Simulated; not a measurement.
**ZnBi: response to strain**

Aim: deform ZnBi (equal xy, yz and zx engineering shear strains of -2 %) and compute stress, forces and field gradients with LAPW, PAW and all-electron datasets made for the crystal.

Method: DFT LDA, scalar-relativistic.

1 further run of the same task is left out (it didn't finish). Runs told in other sessions of the task aren't counted.

## 1. The starting structure

It takes space group P6_3mc (No. 186, hexagonal). The conventional cell has a = 4.576 Å, b = 4.576 Å, c = 7.377 Å, α = 90.00°, β = 90.00°, γ = 120.00°. Zn (site symmetry 3m) is surrounded by 4 Bi at 2.78 to 2.82 Å. Around Bi (site symmetry 3m) lie 4 Zn at 2.78 to 2.82 Å.

Structure file:

```
CELL_PARAMETERS angstrom
4.57600 0.00000 0.00000
-2.28800 3.96293 0.00000
0.00000 0.00000 7.37700
ATOMIC_POSITIONS crystal
Zn 0.33333 0.66667 0.00000
Zn 0.66667 0.33333 0.50000
Bi 0.33333 0.66667 0.38200
Bi 0.66667 0.33333 0.88200
```

Atoms are numbered in the order of the input: Zn1, Zn2, Bi3, Bi4.

## 2. The deformed structure

Space group P6_3mc before, P1 after.

## 3. Full-potential LAPW

File input.yaml:

```yaml
crystal:
  lattice:
    - [4.5759990267, -0.0457599903, -0.0457599903]
    - [-2.3276288274, 3.9858113999, -0.0167493189]
    - [-0.07377, -0.07377, 7.377]
  atoms:
    - { symbol: Zn, position: [0.3333333333, 0.6666666667, 0.0] }
    - { symbol: Zn, position: [0.6666666667, 0.3333333333, 0.5] }
    - { symbol: Bi, position: [0.3333333333, 0.6666666667, 0.382] }
    - { symbol: Bi, position: [0.6666666667, 0.3333333333, 0.882] }
kpoints:
  mp_grid: { grid: [9, 9, 5] }
  band_path:
    path:
      - [0.0, 0.0, 0.0]
      - [0.0, 0.0, 0.5]
      - [-0.5, 0.5, 0.0]
      - [0.0, 0.0, 0.0]
      - [0.0, -0.5, 0.0]
      - [-0.5, 0.0, 0.5]
      - [0.0, 0.0, 0.0]
      - [-0.5, 0.0, 0.0]
      - [0.0, -0.5, 0.5]
    npoints: 5
scf:
  occupations: { method: fermi_dirac, width: 0.05 }
hamiltonian:
  xc: lda
  pseudopotentials: { kind: all_electron, lapw: { basis_error: 0.0005 } }
output:
  forces: true
  stress: true
  eigenvalues: true
```

On the command line:

```bash
dft run input.yaml --threads 1 --pin off --max-ram 4096MiB --backend cpu --events-out ev --progress --plain --runs-dir out
```

Log, cut to the lines that bear on the results:

```text
LAPW: plane waves up to 8.662 Å⁻¹, error target 5.0e-4 eV per atom; small_component_spin mean_spin; Zn in spheres of 1.334 Å, 20 of its electrons in bands, Dirac shells []; Bi in spheres of 1.404 Å, 37 of its electrons in bands, Dirac shells []
[...]
Pseudopotentials: kind: all_electron
Pseudopotential: Zn, LAPW, valence charge 20, Koelling and Harmon's equation, gaussian nucleus
Pseudopotential: Bi, LAPW, valence charge 37, Koelling and Harmon's equation, gaussian nucleus
Functional definition: SPW92
[...]
Crystal: 4 atoms, lattice volume = 133.737 Å³
Basis set: ecut = 285.88719364984433 eV, 1463 PW (Γ), exchange–correlation at level 2
Bands: 69, of which v1, the nominal top of the filled ones, is band 57 counted from 1 (56 counted from 0)
Symmetry: 1 space group operations
Space group: P1 (ITA 1), of the structure as read, at distance tolerance 5.1e-5 Å
k-points: 203 of 405 (time reversal used)
[...]
SCF iter   1: F=—  HF=-1268390.409524 eV  |F-HF|=—  |Δ(HF+E_count)|=         —  Δρ=1.25e-2  dr2=2.20e-1  ethr=1.92e-4  ⟨swp⟩=3.0  Hψ=86757  notcnv=0
[...]
the basis was enlarged: its passes take 113.8 KiB over the memory plan, 1 of 1 planned eigensolver slots
[...]
SCF iter  10: F=-1268390.165497 eV  HF=-1268390.165497 eV  |F-HF|=7.22e-9  |Δ(HF+E_count)|=   1.70e-8  Δρ=2.95e-6  dr2=9.84e-9  ethr=1.37e-10  ⟨swp⟩=3.0  Hψ=39848  notcnv=0
[...]
NSCF: frozen V_eff on 41 k-points
SCF converged after 10 iterations
Free energy (F): -1268390.165497 eV
[...]
E sigma→0 (E₀):  -1268390.147275 eV
Entropy (-TS):   -0.036445 eV (-9.111 meV/atom)
Fermi energy:    8.214744 eV
[...]
--- Forces (eV/Å), atoms counted from 1 ---
  atom   1  Zn     0.11951313     0.04731077     0.08565129
  atom   2  Zn    -0.02632502     0.04537795     0.08391576
  atom   3  Bi     0.03151162    -0.04521670    -0.08434305
  atom   4  Bi    -0.12470021    -0.04747264    -0.08522072
[...]
--- Stress (GPa, compression-positive) ---
       -4.651135       0.342449      -0.034604
        0.342449      -4.678773      -0.036079
       -0.034604      -0.036079      -4.754577
  P = ⅓ Tr σ = -4.6948 GPa (-46.948 kbar)
--- Band table (eV; the first three rows and the last of 203) ---
[...]
```

It took 21 min on 1 thread of Arm Neoverse V1, shared host; peak memory 2.3 GiB.

In short: pressure -4.69 GPa; no gap; largest force 0.158 eV/Å.

## 4. Frozen-core PAW

File input.yaml:

```yaml
crystal:
  lattice:
    - [4.5759990267, -0.0457599903, -0.0457599903]
    - [-2.3276288274, 3.9858113999, -0.0167493189]
    - [-0.07377, -0.07377, 7.377]
  atoms:
    - { symbol: Zn, position: [0.3333333333, 0.6666666667, 0.0] }
    - { symbol: Zn, position: [0.6666666667, 0.3333333333, 0.5] }
    - { symbol: Bi, position: [0.3333333333, 0.6666666667, 0.382] }
    - { symbol: Bi, position: [0.6666666667, 0.3333333333, 0.882] }
kpoints:
  mp_grid: { grid: [9, 9, 5] }
scf:
  occupations: { method: fermi_dirac, width: 0.05 }
hamiltonian:
  xc: lda
  pseudopotentials: { kind: paw }
output:
  forces: true
  stress: true
  eigenvalues: true
  efg: { contact_densities: true }
```

On the command line:

```bash
dft run input.yaml --threads 1 --pin off --max-ram 4096MiB --backend cpu --events-out ev --progress --plain --runs-dir out
```

Log, cut to the lines that bear on the results:

```text
Bi: output.efg is read without spin–orbit coupling, which moves field gradients at and beside such atoms by some per cent and up to a factor of two; PAW files take it under magnetization.noncollinear and magnetization.spin_orbit
[...]
Pseudopotentials: kind: paw
Pseudopotential: Zn, paw, valence charge 12, recommended cutoff 420 eV (normal)
Pseudopotential: Bi, paw, valence charge 15, recommended cutoff 420 eV (normal)
[... 1 set-up line as earlier in the session ...]
[...]
Crystal: 4 atoms, lattice volume = 133.737 Å³
Basis set: ecut = 420 eV, 2633 PW (Γ)
Bands: 33, of which v1, the nominal top of the filled ones, is band 27 counted from 1 (26 counted from 0)
[... 2 set-up lines as earlier in the session ...]
k-points: 203 of 405 (time reversal used)
[...]
--- Stress (GPa, compression-positive) ---
       -4.657131       0.343213      -0.033989
        0.343213      -4.684782      -0.035449
       -0.033989      -0.035449      -4.761813
  P = ⅓ Tr σ = -4.7012 GPa (-47.012 kbar)
--- PAW observables at the nuclei: V_zz in 10²¹ V/m², potentials from the cell's mean, atoms counted from 1 ---
  atom   1  Zn V_zz =    -0.513607   η = 0.8042   by run symmetry: allowed
            electrostatic potential = -3941.808896 V   contact ρ = 165761.239322 e/Å³
  atom   2  Zn V_zz =    +0.657191   η = 0.4017   by run symmetry: allowed
            electrostatic potential = -3941.809527 V   contact ρ = 165761.217656 e/Å³
  atom   3  Bi V_zz =    +8.135296   η = 0.1817   by run symmetry: allowed
            electrostatic potential = -17826.422318 V   contact ρ = 17837370.193517 e/Å³
  atom   4  Bi V_zz =    +5.450031   η = 0.8587   by run symmetry: allowed
            electrostatic potential = -17826.423850 V   contact ρ = 17837369.981899 e/Å³
--- Band table (eV; the first three rows and the last of 203) ---
[...]
```

Run time: 1.9 min. Hardware: 1 thread of Arm Neoverse V1, shared host; peak memory 0.83 GiB.

Result: pressure -4.70 GPa; no gap; largest force 0.159 eV/Å; Vzz Zn1 -0.51 (η = 0.80), Zn2 0.66 (η = 0.40), Bi3 8.14 (η = 0.18), Bi4 5.45 (η = 0.86) (10²¹ V/m²).

## 5. Datasets made for this crystal

input.yaml, as its differences from that of step 4:

```diff
@@ -16,3 +16,3 @@
   xc: lda
-  pseudopotentials: { kind: paw }
+  pseudopotentials: { kind: all_electron, datasets: crystal }
 output:
```

On the command line:

```bash
dft run input.yaml --threads 1 --pin off --max-ram 4096MiB --backend cpu --events-out ev --progress --plain --runs-dir out
```

Log, cut to the lines that bear on the results:

```text
[...]
Bi: output.efg is read without spin–orbit coupling, which moves field gradients at and beside such atoms by some per cent and up to a factor of two; PAW files take it under magnetization.noncollinear and magnetization.spin_orbit
[...]
[... 1 set-up line as earlier in the session ...]
Pseudopotential: Zn, paw, valence charge 12, recommended cutoff 260 eV (normal), Koelling and Harmon's equation, gaussian nucleus
Pseudopotential: Bi, paw, valence charge 15, recommended cutoff 260 eV (normal), Koelling and Harmon's equation, gaussian nucleus
[... 1 set-up line as earlier in the session ...]
[...]
Crystal: 4 atoms, lattice volume = 133.737 Å³
Basis set: ecut = 260 eV, 1267 PW (Γ)
Bands: 33, of which v1, the nominal top of the filled ones, is band 27 counted from 1 (26 counted from 0)
[... 2 set-up lines as earlier in the session ...]
[...]
--- Stress (GPa, compression-positive) ---
       -4.651586       0.342509      -0.034602
        0.342509      -4.679243      -0.036073
       -0.034602      -0.036073      -4.755356
  P = ⅓ Tr σ = -4.6954 GPa (-46.954 kbar)
--- PAW observables at the nuclei: V_zz in 10²¹ V/m², potentials from the cell's mean, atoms counted from 1 ---
  atom   1  Zn V_zz =    -0.509044   η = 0.8107   by run symmetry: allowed
            electrostatic potential = -3938.418431 V   contact ρ = 165829.830803 e/Å³
  atom   2  Zn V_zz =    +0.658285   η = 0.3930   by run symmetry: allowed
            electrostatic potential = -3938.419287 V   contact ρ = 165829.805721 e/Å³
  atom   3  Bi V_zz =    +8.131263   η = 0.1795   by run symmetry: allowed
            electrostatic potential = -17819.399892 V   contact ρ = 17824196.154977 e/Å³
  atom   4  Bi V_zz =    +5.451996   η = 0.8514   by run symmetry: allowed
            electrostatic potential = -17819.400992 V   contact ρ = 17824195.936867 e/Å³
--- Band table (eV; the first three rows and the last of 203) ---
[...]
```

Run time: 4.2 min. Hardware: 1 thread of Arm Neoverse V1, shared host; peak memory 2.4 GiB.

Result: pressure -4.70 GPa; no gap; largest force 0.158 eV/Å; Vzz Zn1 -0.51 (η = 0.81), Zn2 0.66 (η = 0.39), Bi3 8.13 (η = 0.18), Bi4 5.45 (η = 0.85) (10²¹ V/m²).

## 6. Side by side

Stress (GPa, compression positive):

```tsv
method	xx	yy	zz	yz	xz	xy
LAPW	-4.65	-4.68	-4.75	-0.04	-0.03	0.34
PAW	-4.66	-4.68	-4.76	-0.04	-0.03	0.34
crystal datasets	-4.65	-4.68	-4.76	-0.04	-0.03	0.34
```

Forces (eV/Å):

```tsv
atom	LAPW x	LAPW y	LAPW z	PAW x	PAW y	PAW z	crystal datasets x	crystal datasets y	crystal datasets z
Zn1	0.120	0.047	0.086	0.120	0.047	0.086	0.120	0.047	0.086
Zn2	-0.026	0.045	0.084	-0.026	0.045	0.084	-0.026	0.045	0.084
Bi3	0.032	-0.045	-0.084	0.032	-0.045	-0.084	0.032	-0.045	-0.084
Bi4	-0.125	-0.047	-0.085	-0.125	-0.048	-0.085	-0.125	-0.047	-0.085
```

| method | pressure (GPa) | largest force (eV/Å) | Vzz Zn1 (10²¹ V/m²) | Vzz Zn2 (10²¹ V/m²) | Vzz Bi3 (10²¹ V/m²) | SCF cycles, by the record's count |
| --- | --- | --- | --- | --- | --- | --- |
| LAPW | -4.69 | 0.158 | – | – | – | 10 |
| PAW | -4.70 | 0.159 | -0.51 | 0.66 | 8.14 | 8 |
| crystal datasets | -4.70 | 0.158 | -0.51 | 0.66 | 8.13 | 9 |

## 7. Results

| quantity | value |
| --- | --- |
| pressure | LAPW -4.69, PAW -4.70, crystal datasets -4.70 GPa |
| largest shear or deviatoric stress (LAPW) | 0.34 GPa |

What this shows: The largest part of the stress beyond the pressure is 0.34 GPa in size, in the xy component; the atoms are carried along and not relaxed. No run of the undeformed cell stands beside it, so pressure and stress hold what the given cell had before the change, as far as its symmetry allows. PAW: stress within 0.01 GPa of LAPW, forces within 1 meV/Å. Crystal datasets: stress within 0.01 GPa of LAPW, forces within 1 meV/Å. Spin-orbit coupling is left out, though the cell holds Bi; in elements this heavy it can shift bands and gaps by tenths of an eV.
